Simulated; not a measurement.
# Ba2HN: stress in a strained cell

Aim: deform Ba2HN (equal xy, yz and zx engineering shear strains of -1 %) and compute stress, forces and field gradients with LAPW, PAW and all-electron datasets made for the crystal.

Program: an electronic-structure code. Level of theory: DFT PBEsol, scalar-relativistic. These are calculated values, not measurements.

### Step 1. The starting structure

Symmetry: R-3m, No. 166, trigonal system. Conventional cell: a = 4.026 Å, b = 4.026 Å, c = 20.493 Å, α = 90.00°, β = 90.00°, γ = 120.00°. Ba (site symmetry 3m) is surrounded by 3 N at 2.77 Å and 3 H at 3.01 Å. H (site symmetry -3m) is surrounded by 6 Ba at 3.01 Å. N (site symmetry -3m) is surrounded by 6 Ba at 2.77 Å.

Structure file:

```cif
data_structure
_symmetry_space_group_name_H-M 'R-3m:H'
_symmetry_Int_Tables_number 166
_cell_length_a 4.0260
_cell_length_b 4.0260
_cell_length_c 20.4930
_cell_angle_alpha 90.000
_cell_angle_beta 90.000
_cell_angle_gamma 120.000
_cell_volume 287.66
loop_
_atom_site_label
_atom_site_type_symbol
_atom_site_symmetry_multiplicity
_atom_site_Wyckoff_symbol
_atom_site_fract_x
_atom_site_fract_y
_atom_site_fract_z
_atom_site_occupancy
Ba1 Ba 6 c 0.33333 0.66667 0.90671 1
H1 H 3 a 0.00000 0.00000 0.00000 1
N1 N 3 b 0.66667 0.33333 0.83333 1
```

The file gives the conventional cell by its symmetry; the runs use the cell typed in the input.

Atoms are numbered in the order of the input: Ba1, Ba2, H3, N4.

### Step 2. The deformed structure

Space group R-3m before, P-1 after.

### Step 3. LAPW, all electrons

File input.yaml:

```yaml
crystal:
  lattice:
    - [1.9730343418, 1.1179863055, 6.8151239666]
    - [-2.0529664048, 1.1381163093, 6.8352539703]
    - [-0.0225329369, -2.3585676148, 6.8426220631]
  atoms:
    - { symbol: Ba, position: [0.24004, 0.24004, 0.24004] }
    - { symbol: Ba, position: [0.75996, 0.75996, 0.75996] }
    - { symbol: H, position: [0.0, 0.0, 0.0] }
    - { symbol: "N", position: [0.5, 0.5, 0.5] }
kpoints:
  mp_grid: { grid: [9, 9, 9] }
  band_path:
    path:
      - [0.0, 0.0, 0.0]
      - [0.0, 0.0, -0.5]
      - [0.5, 0.5, 0.5]
      - [0.0, 0.0, 0.0]
      - [0.0, -0.5, 0.0]
      - [0.5, 0.0, 0.0]
      - [0.0, 0.0, 0.0]
      - [0.5, 0.0, 0.5]
      - [0.0, -0.5, -0.5]
    npoints: 5
scf:
  occupations: { method: fermi_dirac, width: 0.01 }
hamiltonian:
  xc: pbesol
  pseudopotentials: { kind: all_electron, lapw: { basis_error: 0.001 } }
output:
  forces: true
  stress: true
  eigenvalues: true
```

Command:

```bash
dft run input.yaml --threads 1 --pin off --max-ram 4096MiB --backend cpu --events-out ev --progress --plain --runs-dir out
```

The log of the run:

```text
LAPW: plane waves up to 7.078 Å⁻¹, error target 1.0e-3 eV per atom; small_component_spin mean_spin; H in spheres of 1.468 Å, 1 of its electrons in bands, Dirac shells []; N in spheres of 1.275 Å, 5 of its electrons in bands, Dirac shells []; Ba in spheres of 1.468 Å, 28 of its electrons in bands, Dirac shells []
Engine: dft
Pseudopotentials: kind: all_electron
Pseudopotential: Ba, LAPW, valence charge 28, Koelling and Harmon's equation, gaussian nucleus
Pseudopotential: H, LAPW, valence charge 1, Koelling and Harmon's equation, gaussian nucleus
Pseudopotential: N, LAPW, valence charge 5, Koelling and Harmon's equation, gaussian nucleus
Functional definition: PBEsol
  exchange = pbesol_x
  correlation = pbesol_c
Crystal: 4 atoms, lattice volume = 95.880 Å³
Basis set: ecut = 190.86312810605241 eV, 575 PW (Γ), FFT grids on a1−a3, −a1+a2, a1, exchange–correlation at level 2
Bands: 38, of which v1, the nominal top of the filled ones, is band 31 counted from 1 (30 counted from 0)
Symmetry: 2 space group operations
Space group: P-1 (ITA 2), of the structure as read, at distance tolerance 4.6e-5 Å
k-points: 365 of 729
Non-local potential: Ba, projectors of the file, none
Non-local potential: H, projectors of the file, none
Non-local potential: N, projectors of the file, none
Initial density: superposition of atomic densities (chi_scale 0.1, normalization cell, long waves kept (reshape's long-wave potential 0.17 eV rms))
Initial wavefunctions: plane waves of lowest kinetic energy (no species holds an atomic orbital)
Functional: x = pbesol(κ = 0.804, μ = 0.12345679012345678), c = pbesol(β = 0.046)
iter 1 solved again at ethr=1.86e-2 eV; its pass at ethr=1.00e-1 eV (dr2=1.16e1 eV) is discarded
SCF iter   1: F=—  HF=-444078.192642 eV  |F-HF|=—  |Δ(HF+E_count)|=         —  Δρ=6.44e-2  dr2=1.15e1  ethr=1.86e-2  ⟨swp⟩=2.0  Hψ=93989  notcnv=0
preconditioner: auto → Resta (q_TF=auto, 2.537 Å⁻¹)  ε∞=2.9  [insulator: Δε(μ)=2.935 eV  Ē_g=12.909 eV  σ=0.010 eV  W_gap=1.00  n_scr=28 (ndim 8)  ℏωp=17.8 eV  f_vac=0.000  D(μ)=0.00/eV (n_scr^D=0)  ε∞_Penn≈2.9]
SCF iter   2: F=—  HF=-444075.805737 eV  |F-HF|=—  |Δ(HF+E_count)|=    2.39e0  Δρ=4.12e-2  dr2=3.44e0  ethr=1.86e-2  ⟨swp⟩=3.1  Hψ=46894  notcnv=0
preconditioner: auto → Kerker (q_TF=auto, 2.537 Å⁻¹)  [metal: Δε(μ)=0.001 eV  Ē_g=11.583 eV  σ=0.010 eV  W_gap=0.03  n_scr=28 (ndim 8)  ℏωp=17.8 eV  f_vac=0.000  D(μ)=3.24/eV (n_scr^D=28)]
SCF iter   3: F=—  HF=-444073.807965 eV  |F-HF|=—  |Δ(HF+E_count)|=    2.00e0  Δρ=2.60e-2  dr2=2.28e0  ethr=5.55e-3  ⟨swp⟩=3.0  Hψ=49630  notcnv=0
SCF iter   4: F=—  HF=-444073.353280 eV  |F-HF|=—  |Δ(HF+E_count)|=   4.55e-1  Δρ=9.17e-3  dr2=3.66e-1  ethr=3.68e-3  ⟨swp⟩=2.6  Hψ=45525  notcnv=0
SCF iter   5: F=—  HF=-444073.321508 eV  |F-HF|=—  |Δ(HF+E_count)|=         —  Δρ=4.54e-3  dr2=1.08e-1  ethr=5.91e-4  ⟨swp⟩=3.0  Hψ=48091  notcnv=0
the basis was enlarged: its passes take 21.4 MiB over the memory plan, 1 of 1 planned eigensolver slots
iter 6 solved again at ethr=1.50e-5 eV; its pass at ethr=1.74e-4 eV (dr2=9.33e-3 eV) is discarded
SCF iter   6: F=—  HF=-444073.308504 eV  |F-HF|=—  |Δ(HF+E_count)|=   1.30e-2  Δρ=1.70e-3  dr2=9.31e-3  ethr=1.50e-5  ⟨swp⟩=2.0  Hψ=78987  notcnv=0
SCF iter   7: F=—  HF=-444073.309009 eV  |F-HF|=—  |Δ(HF+E_count)|=   5.04e-4  Δρ=7.99e-4  dr2=5.45e-3  ethr=1.50e-5  ⟨swp⟩=2.0  Hψ=47085  notcnv=0
SCF iter   8: F=—  HF=-444073.308771 eV  |F-HF|=—  |Δ(HF+E_count)|=   2.37e-4  Δρ=1.06e-3  dr2=4.12e-3  ethr=8.79e-6  ⟨swp⟩=2.3  Hψ=47186  notcnv=0
SCF iter   9: F=—  HF=-444073.307947 eV  |F-HF|=—  |Δ(HF+E_count)|=   8.24e-4  Δρ=4.17e-4  dr2=5.02e-4  ethr=6.65e-6  ⟨swp⟩=2.4  Hψ=46776  notcnv=0
SCF iter  10: F=—  HF=-444073.307851 eV  |F-HF|=—  |Δ(HF+E_count)|=   9.60e-5  Δρ=5.65e-5  dr2=5.20e-6  ethr=8.09e-7  ⟨swp⟩=2.8  Hψ=45235  notcnv=0
SCF iter  11: F=—  HF=-444073.307856 eV  |F-HF|=—  |Δ(HF+E_count)|=   4.77e-6  Δρ=3.11e-5  dr2=1.64e-6  ethr=8.39e-9  ⟨swp⟩=3.0  Hψ=45399  notcnv=0
SCF iter  12: F=—  HF=-444073.307857 eV  |F-HF|=—  |Δ(HF+E_count)|=   1.21e-6  Δρ=3.33e-5  dr2=3.22e-6  ethr=2.65e-9  ⟨swp⟩=3.0  Hψ=46355  notcnv=0  recentre
SCF iter  13: F=—  HF=-444073.307856 eV  |F-HF|=—  |Δ(HF+E_count)|=   1.11e-6  Δρ=1.33e-5  dr2=3.09e-7  ethr=2.65e-9  ⟨swp⟩=3.0  Hψ=45654  notcnv=0
SCF iter  14: F=-444073.307856 eV  HF=-444073.307856 eV  |F-HF|=8.32e-9  |Δ(HF+E_count)|=   8.67e-9  Δρ=3.57e-6  dr2=2.67e-8  ethr=4.98e-10  ⟨swp⟩=3.0  Hψ=45933  notcnv=0
SCF 1 converged in 14 iterations: F = -444073.307856 eV  dr2 = 2.67e-8
NSCF: frozen V_eff on 41 k-points
SCF converged after 14 iterations
Free energy (F): -444073.307856 eV
Harris-Foulkes:  -444073.307856 eV  (|F-HF|=8.32e-9)
Internal energy: -444073.307856 eV  (E = F + TS)
E sigma→0 (E₀):  -444073.307856 eV
Fermi energy:    10.587006 eV
--- Per-component energies (eV) ---
  E_band       = -4331.706788
  E_kinetic    = 473025.318387
  E_xc         = -10803.279960
  E_electrostatic = -906295.346283  (all electrons and nuclei)
  E_smearing   = -0.000000  (= −TS)
  E_closure    = 0.000000  (closes the sum)
  E_atoms      = -444054.751380  (free atoms, spherical and without spin; not in F)
  Σ components = -444073.307856   (vs F -444073.307856, Δ=0.00e0)
  Basis errors (estimates in eV, not in F): energy 3.4e-4 per atom: plane waves 3.0e-4 (1.6e-4 summed), levels above the bands 1.9e-204, relativity 2.2e-8, radial functions 3.9e-5, core shells 5.3e-7; eigenvalues (radial functions only) 1.4e-5; not estimated: angular momenta, meshes, grids; target (lapw.basis_error) 1.0e-3; muffin-tin radii H 1.468 Å, N 1.275 Å, Ba 1.468 Å
--- Forces (eV/Å), atoms counted from 1 ---
  atom   1  Ba     0.01124352     0.02083817    -0.21265433
  atom   2  Ba    -0.01124352    -0.02083817     0.21265433
  atom   3  H      0.00000000     0.00000000     0.00000000
  atom   4  N      0.00000000     0.00000000     0.00000000
  max |Σ_I F_I| component: 0.00e0 eV/Å
--- Stress (GPa, compression-positive) ---
       -2.005343       0.249742       0.288010
        0.249742      -2.018593       0.282189
        0.288010       0.282189      -1.537661
  P = ⅓ Tr σ = -1.8539 GPa (-18.539 kbar)
--- Band table (eV; the first three rows and the last of 365) ---
  k-point 0: bands = ["-226.1865", "-226.1865", "-163.4075", "-163.4075", "-163.4023", "-163.4023", "-163.4000", "-163.4000", "-72.3404", "-72.3403", "-72.3364", "-72.3363", "-72.3353", "-72.3352", "-72.3267", "-72.3267", "-72.3236", "-72.3236", "-16.8336", "-16.6571", "-3.3348", "-1.6241", "-1.5919", "-1.5178", "-1.4838", "-1.4756", "0.1528", "7.1665", "8.5112", "9.3630", "9.3990", "13.1502", "13.2995", "13.5620", "13.6473", "14.5858", "15.0307", "15.1425"]
  k-point 1: bands = ["-226.1865", "-226.1865", "-163.4075", "-163.4075", "-163.4023", "-163.4023", "-163.4000", "-163.4000", "-72.3404", "-72.3403", "-72.3364", "-72.3363", "-72.3353", "-72.3352", "-72.3267", "-72.3267", "-72.3236", "-72.3236", "-16.8159", "-16.6495", "-3.2936", "-1.7803", "-1.6666", "-1.6375", "-1.5146", "-1.4973", "0.2544", "7.1532", "8.7149", "9.4322", "9.5315", "12.7513", "13.2694", "13.5136", "13.7249", "14.1314", "14.7851", "15.1011"]
  k-point 2: bands = ["-226.1865", "-226.1865", "-163.4075", "-163.4075", "-163.4023", "-163.4023", "-163.4000", "-163.4000", "-72.3404", "-72.3403", "-72.3364", "-72.3363", "-72.3353", "-72.3352", "-72.3267", "-72.3267", "-72.3236", "-72.3236", "-16.7689", "-16.6316", "-3.2186", "-2.1408", "-1.9565", "-1.7352", "-1.5597", "-1.5432", "0.3603", "7.2678", "9.1094", "9.5573", "9.6395", "12.2457", "12.7212", "13.4150", "14.0556", "14.3412", "14.7009", "15.5064"]
  k-point 364: bands = ["-226.1865", "-226.1865", "-163.4075", "-163.4075", "-163.4023", "-163.4023", "-163.4000", "-163.4000", "-72.3404", "-72.3403", "-72.3363", "-72.3363", "-72.3353", "-72.3352", "-72.3267", "-72.3267", "-72.3236", "-72.3236", "-16.6598", "-16.6113", "-3.3684", "-2.5593", "-2.0232", "-1.9192", "-1.7801", "-1.6575", "0.2659", "7.5730", "9.2015", "9.7030", "10.0713", "11.4011", "12.3777", "13.3810", "14.5980", "14.7334", "15.4391", "16.1304"]
```

It took 3.1 min on 1 thread of Intel Xeon Platinum 8488C (Sapphire Rapids), shared host; peak memory 1.9 GiB.

In short: pressure -1.85 GPa; gap 0.95 eV, indirect from R to U; largest force 0.214 eV/Å.

### Step 4. PAW with frozen cores

File input.yaml:

```yaml
crystal:
  lattice:
    - [1.9730343418, 1.1179863055, 6.8151239666]
    - [-2.0529664048, 1.1381163093, 6.8352539703]
    - [-0.0225329369, -2.3585676148, 6.8426220631]
  atoms:
    - { symbol: Ba, position: [0.24004, 0.24004, 0.24004] }
    - { symbol: Ba, position: [0.75996, 0.75996, 0.75996] }
    - { symbol: H, position: [0.0, 0.0, 0.0] }
    - { symbol: "N", position: [0.5, 0.5, 0.5] }
kpoints:
  mp_grid: { grid: [9, 9, 9] }
scf:
  occupations: { method: fermi_dirac, width: 0.01 }
hamiltonian:
  xc: pbesol
  pseudopotentials: { kind: paw }
output:
  forces: true
  stress: true
  eigenvalues: true
  efg: { contact_densities: true }
```

Command:

```bash
dft run input.yaml --threads 1 --pin off --max-ram 4096MiB --backend cpu --events-out ev --progress --plain --runs-dir out
```

The log of the run:

```text
basis.fft_grid_basis auto: the FFT boxes are laid along the combinations [[1, 0, -1], [-1, 1, 0], [1, 0, 0]] of the cell's own vectors, 4.009, 4.026 and 7.183 Å long. The dense box has 27×27×50 points. Along the cell's own vectors, as sized, it would have 50×50×50, 3.43 times as many. basis.fft_grid_basis: typed keeps the cell's own vectors: state it where this run's energies or levels are differenced outside the engine with another run's, or held beside a run that keeps those vectors.
Ba: output.efg is read without spin–orbit coupling, which moves field gradients at and beside such atoms by some per cent and up to a factor of two; PAW files take it under magnetization.noncollinear and magnetization.spin_orbit
Engine: dft
Pseudopotentials: kind: paw
Pseudopotential: Ba, paw, valence charge 10, recommended cutoff 420 eV (normal)
Pseudopotential: H, paw, valence charge 1, recommended cutoff 420 eV (normal)
Pseudopotential: N, paw, valence charge 5, recommended cutoff 420 eV (normal)
Functional definition: PBEsol
  exchange = pbesol_x
  correlation = pbesol_c
Crystal: 4 atoms, lattice volume = 95.880 Å³
Basis set: ecut = 420 eV, 1877 PW (Γ), FFT grids on a1−a3, −a1+a2, a1, exchange–correlation on 54×54×100 points (8 copies of the dense FFT grid, shifted against one another)
Bands: 17, of which v1, the nominal top of the filled ones, is band 13 counted from 1 (12 counted from 0)
Symmetry: 2 space group operations
Space group: P-1 (ITA 2), of the structure as read, at distance tolerance 4.6e-5 Å
k-points: 365 of 729
Non-local potential: Ba, projectors of the file, l = 0: 3, l = 1: 2, l = 2: 2, l = 3: 2
Non-local potential: H, projectors of the file, l = 0: 2, l = 1: 1
Non-local potential: N, projectors of the file, l = 0: 2, l = 1: 2, l = 2: 1
PAW form: soft (Blöchl's): semilocal exchange-correlation on the pseudo side does not see the compensation charge
PAW frozen core: Ba, regenerated for the run's functional, and the local potential with it (the file was generated under x = pbe(κ = 0.804, μ = 0.2195149727645171), c = pbe(β = 0.06672455060314922))
PAW frozen core: N, regenerated for the run's functional, and the local potential with it (the file was generated under x = pbe(κ = 0.804, μ = 0.2195149727645171), c = pbe(β = 0.06672455060314922))
PAW one-centre angular grid: Ba, 194 points (default); XC on 64 Gauss nodes
PAW one-centre angular grid: H, 110 points (default); XC on 64 Gauss nodes
PAW one-centre angular grid: N, 110 points (default); XC on 64 Gauss nodes
Initial density: superposition of atomic densities (neutral atoms: chi_scale 0, normalization atom), corrected by the library's trained network
Initial wavefunctions: pseudopotential atomic-orbital guess
Functional: x = pbesol(κ = 0.804, μ = 0.12345679012345678), c = pbesol(β = 0.046)
SCF iter   1: F=—  HF=-12121.644698 eV  |F-HF|=—  |Δ(HF+E_count)|=         —  Δρ=9.09e-3  dr2=1.06e-1  ethr=1.77e-3  ⟨swp⟩=7.5  Hψ=38819  notcnv=0
preconditioner: auto → Resta (q_TF=auto, 2.195 Å⁻¹)  ε∞=3.7  [insulator: Δε(μ)=0.879 eV  Ē_g=10.764 eV  σ=0.010 eV  W_gap=1.00  n_scr=20 (ndim 8)  ℏωp=17.8 eV  f_vac=0.000  D(μ)=0.00/eV (n_scr^D=0)  ε∞_Penn≈3.7]
SCF iter   2: F=—  HF=-12121.634290 eV  |F-HF|=—  |Δ(HF+E_count)|=   1.04e-2  Δρ=5.99e-3  dr2=4.49e-2  ethr=4.07e-4  ⟨swp⟩=2.6  Hψ=12671  notcnv=0
SCF iter   3: F=—  HF=-12121.627264 eV  |F-HF|=—  |Δ(HF+E_count)|=   7.03e-3  Δρ=1.42e-3  dr2=1.87e-3  ethr=1.73e-4  ⟨swp⟩=2.3  Hψ=9332  notcnv=0
SCF iter   4: F=—  HF=-12121.627321 eV  |F-HF|=—  |Δ(HF+E_count)|=   5.72e-5  Δρ=2.65e-4  dr2=7.03e-5  ethr=7.18e-6  ⟨swp⟩=2.1  Hψ=9160  notcnv=0
SCF iter   5: F=—  HF=-12121.627356 eV  |F-HF|=—  |Δ(HF+E_count)|=   3.54e-5  Δρ=9.07e-5  dr2=7.90e-6  ethr=2.70e-7  ⟨swp⟩=3.0  Hψ=10350  notcnv=0
SCF iter   6: F=—  HF=-12121.627363 eV  |F-HF|=—  |Δ(HF+E_count)|=   6.72e-6  Δρ=1.37e-5  dr2=3.65e-7  ethr=3.04e-8  ⟨swp⟩=2.8  Hψ=11052  notcnv=0
SCF iter   7: F=-12121.627363 eV  HF=-12121.627363 eV  |F-HF|=9.28e-9  |Δ(HF+E_count)|=   2.15e-7  Δρ=3.30e-6  dr2=2.16e-8  ethr=3.85e-10  ⟨swp⟩=5.4  Hψ=29197  notcnv=0
SCF 1 converged in 7 iterations: F = -12121.627363 eV  dr2 = 2.16e-8
SCF converged after 7 iterations
Free energy (F): -12121.627363 eV
Harris-Foulkes:  -12121.627363 eV  (|F-HF|=9.28e-9)
Internal energy: -12121.627363 eV  (E = F + TS)
E sigma→0 (E₀):  -12121.627363 eV
Fermi energy:    8.156189 eV
--- Per-component energies (eV) ---
  E_band       = -82.669825
  E_kinetic    = 477.776783
  E_local      = -902.164165  (includes V_loc(G=0)·N_el)
  E_nonlocal   = 164.133150
  E_hartree    = 314.715196
  E_xc         = -402.425768
  E_vxc        = -359.220661  (∫ρ·V_xc dr)
  E_paw        = -10403.092696  (= ΣΔE_a)
  E_vpaw       = -92.626159  (= ΣTr[D̂ρ^β])
  E_aug_tail   = -0.000960  (compensation charges beyond the density's cutoff)
  E_ewald      = -1370.899868
  E_core_change = 0.330965  (= ΣΔE_core)
  E_smearing   = -0.000000  (= −TS)
  E_closure    = -0.000000  (closes the sum)
  Σ components = -12121.627363   (vs F -12121.627363, Δ=0.00e0)
--- Forces (eV/Å), atoms counted from 1 ---
  atom   1  Ba     0.01115465     0.02079278    -0.21398327
  atom   2  Ba    -0.01115465    -0.02079278     0.21398327
  atom   3  H      0.00000000     0.00000000     0.00000000
  atom   4  N      0.00000000     0.00000000     0.00000000
  max |Σ_I F_I| component: 0.00e0 eV/Å
--- Stress (GPa, compression-positive) ---
       -2.012648       0.249625       0.287701
        0.249625      -2.025512       0.282049
        0.287701       0.282049      -1.545941
  P = ⅓ Tr σ = -1.8614 GPa (-18.614 kbar)
--- PAW observables at the nuclei: V_zz in 10²¹ V/m², potentials from the cell's mean, atoms counted from 1 ---
  atom   1  Ba V_zz =    +3.490502   η = 0.5144   by run symmetry: allowed
            electrostatic potential = -9623.472034 V   contact ρ = 2062654.971941 e/Å³
  atom   2  Ba V_zz =    +3.490502   η = 0.5144   by run symmetry: allowed
            electrostatic potential = -9623.472034 V   contact ρ = 2062654.971941 e/Å³
  atom   3  H  V_zz =    +0.029741   η = 0.2663   by run symmetry: allowed
            electrostatic potential = -44.855476 V   contact ρ = 2.490277 e/Å³
  atom   4  N  V_zz =    -0.479285   η = 0.7880   by run symmetry: allowed
            electrostatic potential = -517.208438 V   contact ρ = 1407.309739 e/Å³
--- Band table (eV; the first three rows and the last of 365) ---
  k-point 0: bands = ["-19.2639", "-19.0874", "-5.7660", "-4.0542", "-4.0220", "-3.9483", "-3.9141", "-3.9058", "-2.2787", "4.7345", "6.0805", "6.9323", "6.9684", "10.7188", "10.8682", "11.1315", "11.2168"]
  k-point 1: bands = ["-19.2461", "-19.0798", "-5.7249", "-4.2105", "-4.0969", "-4.0676", "-3.9452", "-3.9275", "-2.1772", "4.7212", "6.2843", "7.0015", "7.1009", "10.3203", "10.8384", "11.0823", "11.2943"]
  k-point 2: bands = ["-19.1992", "-19.0619", "-5.6498", "-4.5712", "-4.3869", "-4.1653", "-3.9903", "-3.9734", "-2.0713", "4.8360", "6.6788", "7.1268", "7.2090", "9.8149", "10.2898", "10.9835", "11.6248"]
  k-point 364: bands = ["-19.0901", "-19.0416", "-5.7993", "-4.9896", "-4.4539", "-4.3495", "-4.2106", "-4.0878", "-2.1658", "5.1411", "6.7710", "7.2724", "7.6406", "8.9701", "9.9466", "10.9495", "12.1669"]
```

Run time: 23 s. Hardware: 1 thread of Intel Xeon Platinum 8488C (Sapphire Rapids), shared host; peak memory 0.82 GiB.

Read from it: pressure -1.86 GPa; gap on the k mesh 1.03 eV (an odd mesh misses the zone boundary); largest force 0.215 eV/Å; Vzz Ba1 3.49 (η = 0.51), H3 0.03 (η = 0.27), N4 -0.48 (η = 0.79) (10²¹ V/m²).

(Continued in part 2 of 2.)
